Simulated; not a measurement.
Program: an electronic-structure code.

Input:

```yaml
accuracy: low
crystal:
  lattice:
    - [11.696832, 0.0, 0.0]
    - [0.0, 11.696832, 0.0]
    - [0.0, 0.0, 23.772624]
  atoms:
    - { symbol: Cs, position: [0.0, 0.0, 0.0420652] }
    - { symbol: Rb, position: [0.25, 0.75, 0.4110873] }
    - { symbol: Rb, position: [0.25, 0.25, 0.4110873] }
    - { symbol: Rb, position: [0.5, 0.0, 0.0420652] }
    - { symbol: Cs, position: [0.0, 0.5, 0.2880799] }
    - { symbol: Rb, position: [0.25, 0.25, 0.1650726] }
    - { symbol: Rb, position: [0.25, 0.75, 0.1650726] }
    - { symbol: Rb, position: [0.5, 0.5, 0.2880799] }
    - { symbol: Cs, position: [0.5, 0.0, 0.2880799] }
    - { symbol: Rb, position: [0.75, 0.75, 0.1650726] }
    - { symbol: Rb, position: [0.75, 0.25, 0.1650726] }
    - { symbol: Rb, position: [0.0, 0.0, 0.2880799] }
    - { symbol: Cs, position: [0.5, 0.5, 0.0420652] }
    - { symbol: Rb, position: [0.75, 0.25, 0.4110873] }
    - { symbol: Rb, position: [0.75, 0.75, 0.4110873] }
    - { symbol: Rb, position: [0.0, 0.5, 0.0420652] }
    - { symbol: C, position: [0.7342864, 0.4975339, 0.5372937] }
    - { symbol: O, position: [0.7342864, 0.4975339, 0.5860893] }
basis:
  ecutwfc: 420.0
kpoints:
  mp_grid: { grid: [1, 1, 1] }
hamiltonian:
  xc: pbe
scf:
  occupations: { method: fermi_dirac, width: 0.15 }
  lower_state_search: "off"
  max_iter: 75
md:
  timestep: 1000.0
  n_steps: 25
  ensemble: nve
  initial_velocities: zero
  seed: 818566
  initial_site_velocities:
    - { site: 16, velocity: [0.0, 0.0, -0.023477] }
    - { site: 17, velocity: [0.0, 0.0, -0.023477] }
  constraints: [{ sites: [0, 3, 12, 15] }]
```

Run as:

```bash
$ dft run input.yaml --threads 4 --pin off --max-ram 10240MiB --backend cpu --events-out ev --progress --plain --runs-dir out
```

Task: What happens when this is run, and what is wrong with the input?

Result: The time step is many times too long. The program accepted the input, but its numbers aren't properties of this system. The calculation hadn't finished when its time ran out.

```
md step     0: t =     0.00 fs  T =   442.1 K  F+E_penalty+E_count = -62706.51591738 eV  E_kin = 0.800031 eV  conserved = -62705.71588601 eV  (11 SCF iters)
md step     1: t =  1000.00 fs  T = 3659625.7 K  F+E_penalty+E_count = -62690.15099289 eV  E_kin = 6622.605054 eV  conserved = -56067.54593931 eV  (18 SCF iters)
md step     2: t =  2000.00 fs  T = 124824262.1 K  F+E_penalty+E_count = -62659.83379243 eV  E_kin = 225886.975863 eV  conserved = 163227.14207010 eV  (19 SCF iters)
```

Time and hardware: the PBE dynamics run behind this (18 atoms in its input) was stopped at its time limit after 4.2 min of wall time on 4 threads of Intel Xeon Platinum 8488C (Sapphire Rapids), with a peak memory of 2 GiB. The host was shared with other jobs. The program was a development build.
